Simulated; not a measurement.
# C9H16: a spread of methods and bases, part 2 of 2

Gaussian basis; the settings change from run to run. Earlier steps stand in the parts before.

### 8 wB97M-V/def2-SVP

in.yaml

```yaml
crystal:
  periodic: [false, false, false]
  atoms:
    - {symbol: C, position_ang: [-3.543298, 2.380007, -1.752288]}
    - {symbol: C, position_ang: [-2.535896, 2.213353, -1.120574]}
    - {symbol: C, position_ang: [-1.302366, 2.002597, -0.383937]}
    - {symbol: C, position_ang: [-0.157592, 1.516344, -1.273784]}
    - {symbol: C, position_ang: [1.162063, 1.369613, -0.527661]}
    - {symbol: C, position_ang: [1.149808, 0.388789, 0.639206]}
    - {symbol: C, position_ang: [0.779575, -1.035422, 0.258816]}
    - {symbol: C, position_ang: [0.868140, -2.006382, 1.424705]}
    - {symbol: C, position_ang: [0.494389, -3.428172, 1.044043]}
    - {symbol: H, position_ang: [-4.438993, 2.530002, -2.306522]}
    - {symbol: H, position_ang: [-1.490870, 1.281533, 0.418146]}
    - {symbol: H, position_ang: [-1.013499, 2.938798, 0.108111]}
    - {symbol: H, position_ang: [-0.030438, 2.225631, -2.096216]}
    - {symbol: H, position_ang: [-0.446675, 0.567665, -1.734541]}
    - {symbol: H, position_ang: [1.929474, 1.056998, -1.244704]}
    - {symbol: H, position_ang: [1.474247, 2.354354, -0.160716]}
    - {symbol: H, position_ang: [2.144547, 0.385673, 1.099128]}
    - {symbol: H, position_ang: [0.467952, 0.742520, 1.421658]}
    - {symbol: H, position_ang: [1.437816, -1.377952, -0.550159]}
    - {symbol: H, position_ang: [-0.237394, -1.064694, -0.149802]}
    - {symbol: H, position_ang: [0.214665, -1.657488, 2.232952]}
    - {symbol: H, position_ang: [1.885841, -1.988436, 1.831681]}
    - {symbol: H, position_ang: [1.153269, -3.811642, 0.259834]}
    - {symbol: H, position_ang: [0.565411, -4.105849, 1.897807]}
    - {symbol: H, position_ang: [-0.530204, -3.477843, 0.664814]}
basis:
  gaussian: {orbitals: def2-SVP}
hamiltonian: {xc: {name: wB97M-V}}
```

Started as:

```console
dft run in.yaml --threads 4 --pin off --events-out ev --progress --plain --max-ram 66560MiB --backend cpu
```

The program printed, cut to the lines that bear on the results:

```text
Functional definition: wB97M-V
  name "wB97M-V"
  cite "Mardirossian & Head-Gordon, J. Chem. Phys. 144, 214110 (2016) doi:10.1063/1.4952647"
  cite "Becke, J. Chem. Phys. 107, 8554 (1997) doi:10.1063/1.475007"
  cite "Vydrov & Van Voorhis, J. Chem. Phys. 133, 244103 (2010) doi:10.1063/1.3521275"
  # Of w^i u^j: cxij and so on, Table III.
[...]
  gx(w, u) = 1 - cx + cx01*u + cx10*w
  gss(w, u) = css00 + css04*u^4 + css10*w + css20*w^2 + css43*w^4*u^3
  gos(w, u) = cos00 + cos10*w + (cos20 + cos21*u)*w^2 + (cos60 + cos61*u)*w^6
[...]
      + integral(e_c_pw_mod_opposite_spin*gos(b97_w_opposite, b97_u_opposite)) + vv10(b, c)
2350 factors; their error is unknown
590 factors; integrals over basis functions are off by at most 8.0e-6 eV
[...]
mean field -9580.24927372 eV, -352.0676670829 hartree, gradient 1.6e-5 eV, S^2 0.000000; 0 other end points of the search recorded, 0 dependent functions left out
reference -9580.24933386 eV, -352.0676692931 hartree; 35, 35 occupied and 171, 171 virtual orbitals, 2350 factors
Total energy: -9580.24933386 eV, -352.0676692931 hartree
```

It took 11 s on 4 threads of AMD EPYC 7R13, shared host.

### 9 SVWN5/aug-cc-pVTZ

Set apart from the defaults: density fitting with def2-universal-jkfit, relativity set to scalar.

in.yaml: that of step 8 with these lines changed.

```diff
@@ -29,3 +29,4 @@
 basis:
-  gaussian: {orbitals: def2-SVP}
-hamiltonian: {xc: {name: wB97M-V}}
+  gaussian: {orbitals: aug-cc-pVTZ, fitting: {mean_field: def2-universal-jkfit}}
+hamiltonian: {xc: {name: SVWN5}, pseudopotentials: {relativity: scalar}}
+output: {forces: true}
```

Started as:

```console
dft run in.yaml --threads 4 --pin off --events-out ev --progress --plain --max-ram 66560MiB --backend cuda --devices 0, --max-vram 37GiB
```

The program printed, cut to the lines that bear on the results:

```text
Functional definition: SVWN5
  name "SVWN5"
  cite "Dirac, Proc. Camb. Phil. Soc. 26, 376 (1930) doi:10.1017/S0305004100016108"
  cite "Slater, Phys. Rev. 81, 385 (1951) doi:10.1103/PhysRev.81.385"
  cite "Vosko, Wilk & Nusair, Can. J. Phys. 58, 1200 (1980) doi:10.1139/p80-159"
[...]
963 factors; integrals over basis functions are off by at most 9.3e-1 eV
[...]
mean field -9509.04438430 eV, -349.4509356613 hartree, gradient 7.4e-5 eV, S^2 0.000000; 0 other end points of the search recorded, 0 dependent functions left out
[...]
reference -9509.04447945 eV, -349.4509391581 hartree; 35, 35 occupied and 747, 747 virtual orbitals, 963 factors
Total energy: -9509.04447945 eV, -349.4509391581 hartree
Relativity: scalar
Atom 0 at    -3.543298     2.380007    -1.752288 Å, force    -0.121565     0.018517    -0.086599 eV/Å
[...]
Atom 15 at     1.474247     2.354354    -0.160716 Å, force     0.068441     0.258112     0.094678 eV/Å
Atom 16 at     2.144547     0.385673     1.099128 Å, force     0.253420    -0.016398     0.130154 eV/Å
Atom 17 at     0.467952     0.742520     1.421658 Å, force    -0.221812     0.096902     0.213252 eV/Å
Atom 18 at     1.437816    -1.377952    -0.550159 Å, force     0.179126    -0.092247    -0.219404 eV/Å
Atom 19 at    -0.237394    -1.064694    -0.149802 Å, force    -0.305846     0.004833    -0.129214 eV/Å
Atom 20 at     0.214665    -1.657488     2.232952 Å, force    -0.163154     0.109420     0.198993 eV/Å
Atom 21 at     1.885841    -1.988436     1.831681 Å, force     0.263782     0.027822     0.095842 eV/Å
Atom 22 at     1.153269    -3.811642     0.259834 Å, force     0.163512    -0.081007    -0.198788 eV/Å
Atom 23 at     0.565411    -4.105849     1.897807 Å, force     0.015249    -0.166342     0.199340 eV/Å
Atom 24 at    -0.530204    -3.477843     0.664814 Å, force    -0.251612     0.001390    -0.099001 eV/Å
Dipole moment:     0.214845    -0.060011     0.086825 e Å
```

It took 21 s on 1 × H100 (card shared with other runs) with 4 threads of AMD EPYC 7R13, shared host.

Largest force 0.929 eV/Å, dipole 1.15 D.

### 10 r2SCAN/aug-cc-pVTZ

Set apart from the defaults: coordinates scaled by 0.92, relativity set to none.

in.yaml

```yaml
crystal:
  periodic: [false, false, false]
  atoms:
    - {symbol: C, position_ang: [-3.259834, 2.189607, -1.612105]}
    - {symbol: C, position_ang: [-2.333024, 2.036284, -1.030928]}
    - {symbol: C, position_ang: [-1.198177, 1.842389, -0.353222]}
    - {symbol: C, position_ang: [-0.144985, 1.395037, -1.171882]}
    - {symbol: C, position_ang: [1.069098, 1.260044, -0.485448]}
    - {symbol: C, position_ang: [1.057823, 0.357686, 0.588069]}
    - {symbol: C, position_ang: [0.717209, -0.952588, 0.238111]}
    - {symbol: C, position_ang: [0.798689, -1.845871, 1.310728]}
    - {symbol: C, position_ang: [0.454838, -3.153918, 0.960520]}
    - {symbol: H, position_ang: [-4.083874, 2.327602, -2.122000]}
    - {symbol: H, position_ang: [-1.371600, 1.179010, 0.384695]}
    - {symbol: H, position_ang: [-0.932419, 2.703694, 0.099462]}
    - {symbol: H, position_ang: [-0.028003, 2.047581, -1.928518]}
    - {symbol: H, position_ang: [-0.410941, 0.522251, -1.595777]}
    - {symbol: H, position_ang: [1.775116, 0.972438, -1.145128]}
    - {symbol: H, position_ang: [1.356307, 2.166006, -0.147859]}
    - {symbol: H, position_ang: [1.972983, 0.354820, 1.011198]}
    - {symbol: H, position_ang: [0.430515, 0.683119, 1.307925]}
    - {symbol: H, position_ang: [1.322791, -1.267716, -0.506147]}
    - {symbol: H, position_ang: [-0.218403, -0.979518, -0.137817]}
    - {symbol: H, position_ang: [0.197492, -1.524889, 2.054316]}
    - {symbol: H, position_ang: [1.734973, -1.829361, 1.685147]}
    - {symbol: H, position_ang: [1.061007, -3.506711, 0.239047]}
    - {symbol: H, position_ang: [0.520178, -3.777381, 1.745983]}
    - {symbol: H, position_ang: [-0.487788, -3.199615, 0.611628]}
basis:
  gaussian: {orbitals: aug-cc-pVTZ}
hamiltonian: {xc: {name: r2SCAN}, pseudopotentials: {relativity: none}}
```

Same command.

The program printed:

```text
Functional definition: r2SCAN
  name "r2SCAN"
  cite "Furness, Kaplan, Ning, Perdew & Sun, J. Phys. Chem. Lett. 11, 8208 (2020) doi:10.1021/acs.jpclett.0c02405"
  cite "Furness, Kaplan, Ning, Perdew & Sun, J. Phys. Chem. Lett. 11, 9248 (2020) doi:10.1021/acs.jpclett.0c03077"
  parent r2scan
  parameter k0 = 0.174
  parameter k1 = 0.065
  parameter a1 = 4.9479
  exchange = r2scan_x(k0 = k0, k1 = k1, a1 = a1)
  correlation = r2scan_c
2797 factors; their error is unknown
mean field evaluation 1: about -9545.0469 eV, gradient 1.3e2 eV
mean field evaluation 2: about -9430.0735 eV, gradient 2.3e2 eV
mean field evaluation 4: about -9583.4402 eV, gradient 2.6e1 eV
mean field evaluation 8: about -9584.9163 eV, gradient 2.4e-1 eV
mean field evaluation 16: about -9584.8612 eV, gradient 7.2e-4 eV
mean field -9584.86115850 eV, -352.2371507226 hartree, gradient 2.6e-5 eV, S^2 0.000000; 0 other end points of the search recorded, 0 dependent functions left out
reference -9584.86119003 eV, -352.2371518812 hartree; 35, 35 occupied and 747, 747 virtual orbitals, 2797 factors
Total energy: -9584.86119003 eV, -352.2371518812 hartree
```

Run time: 19 s. Hardware: 1 × H100 (card shared with other runs) with 4 threads of AMD EPYC 7R13, shared host.

### 11 All runs side by side

```tsv
level	charge	multiplicity	geometry	functions	energy (eV)	time
B3LYP5/6-31++G**	1	2	scaled	267	-9571.322	2.1 min
RPBE/cc-pVDZ	0	1	shaken	206	-9585.889	4.3 s
rPW86-PBE/6-31G*	0	1	relaxed	167	-9615.413	4.5 s
PBE-QIDH/def2-mTZVP	0	3	relaxed	219	-9573.014	70 s
PBE0-DH/6-31++G**	1	2	shaken	267	-9557.526	84 s
B3LYP/def2-SVPD	-1	2	shaken	308	-9584.031	23 s
wB97M-V/def2-SVP	0	1	relaxed	206	-9580.249	11 s
SVWN5/aug-cc-pVTZ	0	1	relaxed	782	-9509.044	21 s
r2SCAN/aug-cc-pVTZ	0	1	scaled	782	-9584.861	19 s
```

### 12 Outcome

What follows sums up all 2 parts.

```
                                         quantity                      value
                                             runs                          9
                                         quickest        RPBE/cc-pVDZ, 4.3 s
                                          slowest  B3LYP5/6-31++G**, 2.1 min
spread of total energies, same state and geometry                   106.4 eV
```

In words: Run time spans a factor of 29, from RPBE/cc-pVDZ to B3LYP5/6-31++G**. The jobs differ in tasks and options as well as level. The totals spread over 106 eV; they can't be compared across methods or bases. At the PBE0-D4/def2-TZVP geometry and in the same state, runs without warnings or point charges leave forces up to 0.93 eV/Å (SVWN5/aug-cc-pVTZ), against 25.1 eV/Å where the atoms were moved.
